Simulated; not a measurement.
# KCl: a jump into a vacancy on the Cl sites, part 3 of 4

The task, for KCl: find the energy that an atom of Cl needs to jump into a neighbouring vacancy.

DFT PBE, scalar-relativistic, plane waves, PAW. The steps go on from the part before.

### Step 7. Half-way on the straight line, unrelaxed

Contents of input.yaml:

```yaml
crystal:
  lattice:
    - [-3.8375709983, -7.6751419966, -3.8375709983]
    - [3.8375709983, -3.8375709983, -7.6751419966]
    - [3.8375709983, -7.6751419966, 3.8375709983]
  atoms:
    - { symbol: K, position: [0.4977739551, 0.0044520395, 0.4999998016] }
    - { symbol: K, position: [0.4133037564, 0.6666666667, 0.753691342] }
    - { symbol: K, position: [0.3332333301, 0.3335319896, -5.961e-07] }
    - { symbol: K, position: [0.2482160583, 0.0021276144, 0.2492041488] }
    - { symbol: K, position: [0.1666670701, 0.6666666667, 0.5000020147] }
    - { symbol: K, position: [0.0851170525, 0.3312075646, 0.7507966457] }
    - { symbol: K, position: [0.9200283967, 0.6666666667, 0.2463076293] }
    - { symbol: K, position: [0.8355593279, 0.3288812939, 0.4999998016] }
    - { symbol: K, position: [0.583677006, 0.3312057189, 0.2492041488] }
    - { symbol: K, position: [9.8653e-05, -0.0001986563, -5.961e-07] }
    - { symbol: K, position: [0.7496579505, 0.0021257687, 0.7507966457] }
    - { symbol: K, position: [0.6666674435, 0.6666666667, -9.86e-07] }
    - { symbol: Cl, position: [0.4586694901, 0.335366157, 0.6240380291] }
    - { symbol: Cl, position: [0.3769580391, 0.9987871058, 0.8740383421] }
    - { symbol: Cl, position: [0.2933760877, 0.6666666667, 0.1266129498] }
    - { symbol: Cl, position: [0.2059639995, 0.3353688171, 0.3759616579] }
    - { symbol: Cl, position: [0.1273689805, 0.9979671763, 0.6240380291] }
    - { symbol: Cl, position: [0.9563748595, 0.3345451436, 0.1259619709] }
    - { symbol: Cl, position: [0.8746661499, 0.9979645162, 0.3759616579] }
    - { symbol: Cl, position: [0.6242533365, 0.9987881897, 0.1259619709] }
    - { symbol: Cl, position: [0.0399574164, 0.6666666667, 0.8733885831] }
    - { symbol: Cl, position: [0.6666664959, 0.6666666667, 0.4999984671] }
    - { symbol: Cl, position: [0.7090784782, 0.3345462276, 0.8740383421] }
basis:
  ecutwfc: 420
kpoints:
  mp_grid: { grid: [4, 4, 2] }
hamiltonian:
  xc: pbe
scf:
  occupations: { method: gaussian, width: 0.05 }
output:
  forces: true
  stress: true
  eigenvalues: true
  write_density: true
  write_potential: true
  elf: true
  volumetric_format: npy
```

Started as:

```console
$ dft run input.yaml --threads 4 --pin off --max-ram 9216MiB --backend cpu --events-out ev --progress --plain --runs-dir out
```

The log of the run:

```text
Warning: the atoms were moved onto the symmetric positions of the space group found under crystal.symmetry.tolerance 1.0e-5 (fractional; no operation is sought that the atoms, as they stand in a round, miss by more than twice it, and no atom is moved by as much as it), and the run uses the moved positions. Before a round's move an operation carried an atom to 4.10e-5 Å from where it should land, the largest such distance. Atom 4 (counting from 0) moved farthest, by 2.05e-5 Å; the longest move in fractions of the cell, of whichever atom, is 0.20 of the tolerance, in 1 round. To run the atoms as typed, lower crystal.symmetry.tolerance until the operations that they miss are no longer found, or set crystal.symmetry.detect: false (a key that needs symmetry detection or time reversal refuses this as the deck is read). The positions used, in the order of the run's atom list: position: [0.4977739802666666, 0.00445203946666664, 0.5]; position: [0.41330434651666664, 0.6666666666666666, 0.75369185635]; position: [0.3332340051916666, 0.33353198961666664, 2.3409237805030285e-17]; position: [0.24821616954166664, 0.0021266915666666294, 0.24920375154999996]; position: [0.16666666666666669, 0.6666666666666666, 0.5]; position: [0.08511716379166666, 0.3312066417666667, 0.75079624845]; position: [0.9200289868166667, 0.6666666666666666, 0.24630814365]; position: [0.8355593530666666, 0.32888129386666665, 0.5]; position: [0.5836761944416667, 0.3312066417666667, 0.24920375154999996]; position: [9.932814166666106e-5, -0.00019865628333333102, 2.3409237805030285e-17]; position: [0.7496571388916666, 0.0021266915666666294, 0.75079624845]; position: [0.6666666666666666, 0.6666666666666666, -2.3610196371766368e-17]; position: [0.45866833676666663, 0.33536748706666664, 0.6240381855999999]; position: [0.37695825646666664, 0.9987876477416666, 0.8740381856]; position: [0.29337600231666666, 0.6666666666666666, 0.12661218335]; position: [0.20596417616666662, 0.33536748706666664, 0.37596181440000004]; position: [0.1273691571666667, 0.9979658462666666, 0.6240381855999999]; position: [0.9563750768666667, 0.33454568559166664, 0.1259618144]; position: [0.8746649965666666, 0.9979658462666666, 0.37596181440000004]; position: [0.6242540957916667, 0.9987876477416666, 0.1259618144]; position: [0.03995733101666661, 0.6666666666666666, 0.87338781665]; position: [0.6666666666666667, 0.6666666666666666, 0.5]; position: [0.7090792375416667, 0.33454568559166664, 0.8740381856];
Warning: RAYON_NUM_THREADS=4 ignored (pool sized by the plan → 4); use --threads N
Engine: dft, x86_64-unknown-linux-gnu
Pseudopotentials: kind: paw
Pseudopotential: K, paw, valence charge 9, recommended cutoff 420 eV (normal), K.paw
Pseudopotential: Cl, paw, valence charge 7, recommended cutoff 420 eV (normal), Cl.paw
Functional definition: PBE
  parameter kappa = 0.804
  parameter beta = 0.06672455060314922
  exchange = pbe_x(kappa = kappa, mu = beta*pi^2/3)
  correlation = pbe_c(beta = beta)
Crystal: 23 atoms, lattice volume = 678.189 Å³
Basis set: ecut = 420 eV, 13285 PW (Γ), exchange–correlation on 128×128×128 points (8 copies of the dense FFT grid, shifted against one another)
Bands: 116, of which v1, the nominal top of the filled ones, is band 93 counted from 1 (92 counted from 0)
Symmetry: 4 space group operations
Space group: C2/m (ITA 12), of the structure as read, at distance tolerance 8.8e-5 Å
k-points: 14 of 32
Non-local potential: K, projectors of the file, l = 0: 3, l = 1: 2, l = 2: 2
Non-local potential: Cl, projectors of the file, l = 0: 2, l = 1: 2, l = 2: 2
PAW form: soft (Blöchl's): semilocal exchange-correlation on the pseudo side does not see the compensation charge
PAW one-centre angular grid: K, 110 points (default); XC on 64 Gauss nodes
PAW one-centre angular grid: Cl, 110 points (default); XC on 64 Gauss nodes
Initial density: superposition of atomic densities (neutral atoms: chi_scale 0, normalization atom), corrected by the library's trained network
Initial wavefunctions: pseudopotential atomic-orbital guess
Functional: x = pbe(κ = 0.804, μ = 0.2195149727645171), c = pbe(β = 0.06672455060314922)
SCF iter   1: F=—  HF=-30368.005673 eV  |F-HF|=—  |Δ(HF+E_count)|=         —  Δρ=1.97e-3  dr2=1.37e-1  ethr=1.77e-3  ⟨swp⟩=11.0  Hψ=8642  notcnv=0  defer=28
preconditioner: auto → LDOS  [metal: Δε(μ)=0.019 eV  Ē_g=14.253 eV  σ=0.050 eV  W_gap=0.21  n_scr=124 (ndim 8)  ℏωp=18.1 eV  f_vac=0.047  D(μ)=5.69/eV (n_scr^D=20)  β→1.0]
SCF iter   2: F=—  HF=-30367.967687 eV  |F-HF|=—  |Δ(HF+E_count)|=   3.80e-2  Δρ=1.62e-3  dr2=4.83e-2  ethr=7.41e-5  ⟨swp⟩=2.2  Hψ=3106  notcnv=0  defer=235
SCF iter   3: F=—  HF=-30367.988281 eV  |F-HF|=—  |Δ(HF+E_count)|=   2.06e-2  Δρ=1.36e-3  dr2=3.07e-2  ethr=2.61e-5  ⟨swp⟩=2.0  Hψ=2608  notcnv=0  defer=235
SCF iter   4: F=—  HF=-30367.990508 eV  |F-HF|=—  |Δ(HF+E_count)|=   2.23e-3  Δρ=4.26e-4  dr2=2.51e-3  ethr=1.66e-5  ⟨swp⟩=2.0  Hψ=2606  notcnv=0  defer=235
SCF iter   5: F=—  HF=-30367.992387 eV  |F-HF|=—  |Δ(HF+E_count)|=   1.88e-3  Δρ=2.33e-4  dr2=5.92e-4  ethr=1.36e-6  ⟨swp⟩=2.0  Hψ=2573  notcnv=0  defer=235
SCF iter   6: F=—  HF=-30367.992544 eV  |F-HF|=—  |Δ(HF+E_count)|=   1.57e-4  Δρ=7.87e-5  dr2=8.30e-5  ethr=3.20e-7  ⟨swp⟩=2.1  Hψ=2443  notcnv=0  defer=235
SCF iter   7: F=—  HF=-30367.993099 eV  |F-HF|=—  |Δ(HF+E_count)|=   5.55e-4  Δρ=3.92e-5  dr2=1.64e-5  ethr=4.49e-8  ⟨swp⟩=2.0  Hψ=2737  notcnv=0  defer=236
SCF iter   8: F=—  HF=-30367.993112 eV  |F-HF|=—  |Δ(HF+E_count)|=   1.32e-5  Δρ=1.33e-5  dr2=2.36e-6  ethr=8.87e-9  ⟨swp⟩=2.0  Hψ=2518  notcnv=0  defer=236
SCF iter   9: F=—  HF=-30367.993116 eV  |F-HF|=—  |Δ(HF+E_count)|=   3.13e-6  Δρ=7.51e-6  dr2=6.43e-7  ethr=1.28e-9  ⟨swp⟩=2.0  Hψ=2350  notcnv=0  defer=236
SCF iter  10: F=—  HF=-30367.993116 eV  |F-HF|=—  |Δ(HF+E_count)|=   2.71e-7  Δρ=3.59e-6  dr2=1.64e-7  ethr=3.48e-10  ⟨swp⟩=2.4  Hψ=2402  notcnv=0  defer=236
SCF iter  11: F=-30367.993116 eV  HF=-30367.993116 eV  |F-HF|=2.26e-8  |Δ(HF+E_count)|=   1.43e-7  Δρ=1.46e-6  dr2=2.35e-8  ethr=5.41e-11  ⟨swp⟩=18.1  Hψ=11718  notcnv=0
SCF 1 converged in 11 iterations: F = -30367.993116 eV  dr2 = 2.35e-8
SCF converged after 11 iterations
Free energy (F): -30367.993116 eV
Harris-Foulkes:  -30367.993116 eV  (|F-HF|=2.26e-8)
Internal energy: -30367.986096 eV  (E = F + TS)
E sigma→0 (E₀):  -30367.989606 eV
Entropy (-TS):   -0.007020 eV (-0.305 meV/atom)
Fermi energy:    6.750055 eV
--- Per-component energies (eV) ---
  E_band       = -1473.709757
  E_kinetic    = 4830.421321
  E_local      = -9387.971208  (includes V_loc(G=0)·N_el)
  E_nonlocal   = 465.308607
  E_hartree    = 3131.818178
  E_xc         = -2810.059624
  E_vxc        = -3333.395569  (∫ρ·V_xc dr)
  E_paw        = -16634.228861  (= ΣΔE_a)
  E_vpaw       = -311.709680  (= ΣTr[D̂ρ^β])
  E_aug_tail   = 0.000950  (compensation charges beyond the density's cutoff)
  E_ewald      = -9963.275458
  E_smearing   = -0.007020  (= −TS)
  E_closure    = 0.000000  (closes the sum)
  Σ components = -30367.993116   (vs F -30367.993116, Δ=0.00e0)
--- Forces (eV/Å), atoms counted from 1 ---
  atom   1  K      0.53377679    -0.00000000    -0.53377679
  atom   2  K      0.52381232     0.00582308     0.52381232
  atom   3  K      0.00221835    -0.00000000    -0.00221835
  atom   4  K      0.07137491     0.05058971    -0.06095016
  atom   5  K      0.00000000     0.00000000     0.00000000
  atom   6  K     -0.07137491    -0.05058971     0.06095016
  atom   7  K     -0.52381232    -0.00582308    -0.52381232
  atom   8  K     -0.53377679     0.00000000     0.53377679
  atom   9  K     -0.06095016     0.05058971     0.07137491
  atom  10  K     -0.00221835     0.00000000     0.00221835
  atom  11  K      0.06095016    -0.05058971    -0.07137491
  atom  12  K      0.00000000     0.00000000     0.00000000
  atom  13  Cl     0.00869569     0.01950425    -0.07638680
  atom  14  Cl    -0.05860821    -0.03497801    -0.00596554
  atom  15  Cl    -0.00427041    -0.09931431    -0.00427041
  atom  16  Cl     0.07638680    -0.01950425    -0.00869569
  atom  17  Cl    -0.07638680     0.01950425     0.00869569
  atom  18  Cl     0.05860821     0.03497801     0.00596554
  atom  19  Cl    -0.00869569    -0.01950425     0.07638680
  atom  20  Cl     0.00596554     0.03497801     0.05860821
  atom  21  Cl     0.00427041     0.09931431     0.00427041
  atom  22  Cl     0.00000000     0.00000000     0.00000000
  atom  23  Cl    -0.00596554    -0.03497801    -0.05860821
  max |Σ_I F_I| component: 1.47e-16 eV/Å
--- Stress (GPa, compression-positive) ---
        1.298370       0.006703      -0.035025
        0.006703       0.615804       0.006703
       -0.035025       0.006703       1.298370
  P = ⅓ Tr σ = 1.0708 GPa (10.708 kbar)
--- Band table (eV; the first three rows and the last of 14) ---
  k-point 0: bands = ["-26.2722", "-26.2566", "-26.2233", "-26.2232", "-26.2232", "-26.2232", "-26.1657", "-26.1635", "-25.8547", "-25.8456", "-25.8438", "-25.8356", "-11.2143", "-10.7419", "-10.7193", "-10.7046", "-10.6955", "-10.6782", "-10.6684", "-10.6538", "-10.6529", "-10.6487", "-10.4069", "-9.8371", "-9.8078", "-9.7679", "-9.7654", "-9.7555", "-9.7533", "-9.7483", "-9.7395", "-9.7133", "-9.6832", "-9.6802", "-9.6700", "-9.6697", "-9.6543", "-9.6305", "-9.6272", "-9.6223", "-9.6148", "-9.6032", "-9.5939", "-9.5889", "-9.5864", "-9.5781", "-9.5774", "-9.4236", "-9.3912", "-9.3674", "-9.3565", "-9.3438", "-9.3182", "-9.3027", "-9.2979", "-9.2892", "-9.2829", "-9.2767", "-8.8349", "0.3194", "0.4550", "0.4733", "0.4898", "0.4951", "0.4989", "0.6577", "0.6893", "0.7432", "0.7486", "0.7588", "0.8069", "0.8795", "0.9340", "1.0386", "1.0453", "1.0606", "1.1138", "1.1195", "1.1372", "1.1408", "1.1889", "1.2980", "1.3292", "1.3923", "1.4153", "1.4932", "1.5456", "1.5773", "1.6589", "1.6679", "1.7136", "1.7737", "6.0169", "7.8151", "7.9958", "8.2648", "8.2927", "8.4160", "8.4371", "8.5723", "8.9009", "9.0758", "9.1371", "9.1492", "9.2957", "9.3579", "9.3797", "9.4130", "9.5566", "9.6456", "9.7422", "9.7747", "9.7757", "9.8402", "10.0119", "10.0158"]
  k-point 1: bands = ["-26.2719", "-26.2568", "-26.2248", "-26.2232", "-26.2232", "-26.2217", "-26.1657", "-26.1636", "-25.8548", "-25.8456", "-25.8436", "-25.8358", "-11.2069", "-10.7508", "-10.7243", "-10.7205", "-10.7197", "-10.7053", "-10.7022", "-10.6726", "-10.6471", "-10.4838", "-10.4385", "-9.8323", "-9.8011", "-9.7670", "-9.7611", "-9.7530", "-9.7505", "-9.7452", "-9.7384", "-9.7315", "-9.7189", "-9.6929", "-9.6615", "-9.6568", "-9.6516", "-9.6361", "-9.6357", "-9.6325", "-9.6307", "-9.6173", "-9.6073", "-9.5887", "-9.5803", "-9.5644", "-9.5383", "-9.4053", "-9.3902", "-9.3620", "-9.3495", "-9.3421", "-9.3321", "-9.3023", "-9.2958", "-9.2906", "-9.2886", "-9.2666", "-8.8494", "0.3956", "0.4016", "0.4735", "0.4860", "0.5599", "0.5604", "0.5938", "0.6843", "0.6875", "0.7391", "0.7409", "0.8353", "0.8531", "0.9404", "0.9550", "1.0641", "1.0883", "1.1130", "1.1767", "1.1866", "1.1997", "1.2860", "1.2943", "1.3396", "1.3975", "1.4734", "1.5121", "1.5172", "1.5229", "1.5455", "1.5596", "1.6989", "1.7085", "6.6842", "6.9226", "8.1548", "8.3928", "8.5613", "8.5838", "8.6582", "8.8495", "8.9088", "9.0368", "9.0387", "9.1187", "9.1248", "9.1263", "9.2249", "9.3098", "9.3667", "9.5222", "9.5445", "9.6417", "9.7730", "9.8305", "9.8699", "9.9063"]
  k-point 2: bands = ["-26.2721", "-26.2565", "-26.2258", "-26.2233", "-26.2232", "-26.2207", "-26.1659", "-26.1634", "-25.8547", "-25.8456", "-25.8438", "-25.8357", "-11.2155", "-10.8212", "-10.7394", "-10.7146", "-10.6908", "-10.6772", "-10.6631", "-10.6575", "-10.6082", "-10.5487", "-10.4094", "-9.8418", "-9.8112", "-9.7891", "-9.7684", "-9.7660", "-9.7553", "-9.7439", "-9.7332", "-9.7269", "-9.6973", "-9.6855", "-9.6794", "-9.6682", "-9.6560", "-9.6462", "-9.6333", "-9.6156", "-9.6084", "-9.6041", "-9.6030", "-9.5918", "-9.5867", "-9.5560", "-9.5506", "-9.4233", "-9.4197", "-9.3720", "-9.3496", "-9.3392", "-9.3128", "-9.3008", "-9.2936", "-9.2891", "-9.2797", "-9.2613", "-8.8346", "0.2528", "0.4302", "0.4316", "0.5359", "0.6230", "0.6385", "0.6651", "0.6653", "0.7195", "0.7616", "0.8014", "0.8089", "0.8332", "0.8691", "1.0049", "1.0733", "1.0854", "1.1125", "1.1160", "1.1226", "1.1896", "1.2481", "1.2972", "1.3010", "1.3778", "1.3971", "1.4281", "1.4659", "1.5356", "1.6528", "1.6765", "1.6945", "1.7964", "6.2599", "7.7831", "7.8142", "8.2436", "8.2700", "8.5564", "8.5741", "8.6075", "8.7603", "9.0612", "9.0808", "9.1558", "9.2534", "9.3358", "9.3798", "9.4667", "9.5306", "9.5664", "9.6372", "9.8026", "9.8417", "9.8587", "9.8694", "10.0212"]
  k-point 13: bands = ["-26.2720", "-26.2565", "-26.2248", "-26.2242", "-26.2235", "-26.2206", "-26.1648", "-26.1644", "-25.8548", "-25.8456", "-25.8436", "-25.8358", "-11.2175", "-10.8451", "-10.8123", "-10.7676", "-10.7232", "-10.7092", "-10.5997", "-10.5448", "-10.5349", "-10.4774", "-10.4308", "-9.8406", "-9.8289", "-9.8009", "-9.7980", "-9.7900", "-9.7685", "-9.7454", "-9.7365", "-9.7267", "-9.6969", "-9.6953", "-9.6850", "-9.6804", "-9.6738", "-9.6730", "-9.6465", "-9.6440", "-9.6234", "-9.6026", "-9.5729", "-9.5712", "-9.5662", "-9.5556", "-9.5287", "-9.4204", "-9.4190", "-9.3522", "-9.3443", "-9.3365", "-9.3269", "-9.2959", "-9.2909", "-9.2885", "-9.2604", "-9.2598", "-8.8334", "0.2856", "0.2930", "0.5259", "0.6238", "0.6668", "0.6745", "0.7048", "0.7181", "0.7689", "0.7741", "0.8149", "0.8339", "0.8424", "0.8903", "0.9505", "0.9520", "1.0286", "1.0675", "1.0868", "1.1257", "1.1668", "1.2141", "1.2808", "1.3329", "1.3459", "1.3689", "1.3852", "1.5335", "1.5522", "1.6723", "1.6791", "1.6840", "1.7023", "6.9578", "7.1942", "8.0852", "8.1227", "8.3162", "8.4066", "8.5516", "8.8609", "8.9441", "8.9826", "9.1605", "9.1794", "9.2139", "9.3071", "9.4027", "9.4223", "9.5187", "9.5245", "9.6190", "9.6261", "9.6670", "9.6973", "9.8061", "9.9248"]
```

Wall time 28 s (4 threads of AMD EPYC 7R43 (Zen 3), shared host); peak memory 2.2 GiB.

Density in a lattice plane of the grid's cell (edges 9.40 and 9.40 Å, at 0.002 of the third edge), which holds K and Cl.

Ten even steps from '0' (0.02 e/Å³) to '9' (4.12 e/Å³):
```
873000023310000000000004
110000033141000000000000
000000014133000011100000
000000001332000037840000
000000000000000029992000
023310000000000004773000
033141000000000000110000
014133000011100000000000
001332000037740000000000
000000000039992000000000
000000000004873000023310
000000000000110000033141
000011100000000000024132
000037730000000000001331
000039992000000000000000
000004872000023310000000
000000110000033141000000
100000000000024132000011
740000000000001331000037
992000000000000000000039
```
Columns run along the first of these edges and rows up along the second, over one cell in 24 and 20 even steps from the bottom left corner. Atoms in the plane (fractional): K at (0.50, 0.50), K at (0.25, 0.25), K at (0.00, 0.00), K at (0.75, 0.75), Cl at (0.38, 0.87), Cl at (0.13, 0.62), Cl at (0.87, 0.38), Cl at (0.62, 0.13).

ELF in the same plane.

Ten even steps from '0' (0.01) to '9' (0.87):
```
999503999998300222100179
898203997599810000000016
000002899479930289861000
122200389999940599997000
789871027898730499599402
999998300222200079999503
997599810000000015897203
899479930289851000000002
389999930599997001222200
027898720499599303799871
200222200179999504999998
710000000016898204997499
930289851000000002899489
830599997001222200389999
720499599303799871027898
100189999404999998200222
000016898204997499710000
851000000002899489930289
997000122200389999830599
599402789871027898720499
```
Columns run along the first of these edges and rows up along the second, over one cell in 24 and 20 even steps from the bottom left corner. Atoms in the plane (fractional): K at (0.50, 0.50), K at (0.25, 0.25), K at (0.00, 0.00), K at (0.75, 0.75), Cl at (0.38, 0.87), Cl at (0.13, 0.62), Cl at (0.87, 0.38), Cl at (0.62, 0.13).

Both are smooth fields of the valence electrons: close to the nuclei they are not physical.

Maxima of ELF outside the ion cores: 0.88 in the shell around Cl, 0.8 Å from Cl.

### Step 8. Changing settings: accuracy high, ecutwfc left out

Edit input.yaml of step 7 so:

```diff
@@ -29,4 +29,2 @@
     - { symbol: Cl, position: [0.7090784782, 0.3345462276, 0.8740383421] }
-basis:
-  ecutwfc: 420
 kpoints:
@@ -39,7 +37,4 @@
   forces: true
+  eigenvalues: true
   stress: true
-  eigenvalues: true
-  write_density: true
-  write_potential: true
-  elf: true
-  volumetric_format: npy
+accuracy: high
```

Started as:

```console
$ dft run input.yaml --threads 4 --pin off --max-ram 9216MiB --backend cpu --events-out ev --progress --plain --runs-dir out
```

The log of the run (excerpt; [...] marks lines left out):

```text
Warning: the atoms were moved onto the symmetric positions of the space group found under crystal.symmetry.tolerance 1.0e-5 (fractional; no operation is sought that the atoms, as they stand in a round, miss by more than twice it, and no atom is moved by as much as it), and the run uses [...]
Warning: RAYON_NUM_THREADS=4 ignored (pool sized by the plan → 4); use --threads N
[...]
[... 3 set-up lines as earlier in the session ...]
[...]
  atom   2  K      0.52381711     0.00579735     0.52381711
  atom   3  K      0.00223187    -0.00000000    -0.00223187
  atom   4  K      0.07138497     0.05058631    -0.06094773
  atom   5  K     -0.00000000     0.00000000     0.00000000
  atom   6  K     -0.07138497    -0.05058631     0.06094773
  atom   7  K     -0.52381711    -0.00579735    -0.52381711
  atom   8  K     -0.53377820     0.00000000     0.53377820
[...]
--- Stress (GPa, compression-positive) ---
        1.298375       0.006701      -0.035027
        0.006701       0.615824       0.006701
       -0.035027       0.006701       1.298375
  P = ⅓ Tr σ = 1.0709 GPa (10.709 kbar)
--- Band table (eV; the first three rows and the last of 14) ---
[...]
```

Run time: 28 s. Hardware: 4 threads of AMD EPYC 7R43 (Zen 3), shared host; peak memory 2.3 GiB.

| run | ending | energy change | pressure (GPa) | gap (eV) | force (eV/Å) | cycles | time |
| --- | --- | --- | --- | --- | --- | --- | --- |
| step 7 | converged | 0 | 1.1 | 0.00 | 0.75 | 11 | 28 s |
| variant | converged | 0.0 meV/atom | 1.1 | 0.00 | 0.75 | 14 | 28 s |

Changing the accuracy level hardly moves the energy: 0.0 meV/atom.

(Part 3 of 4 ends here.)
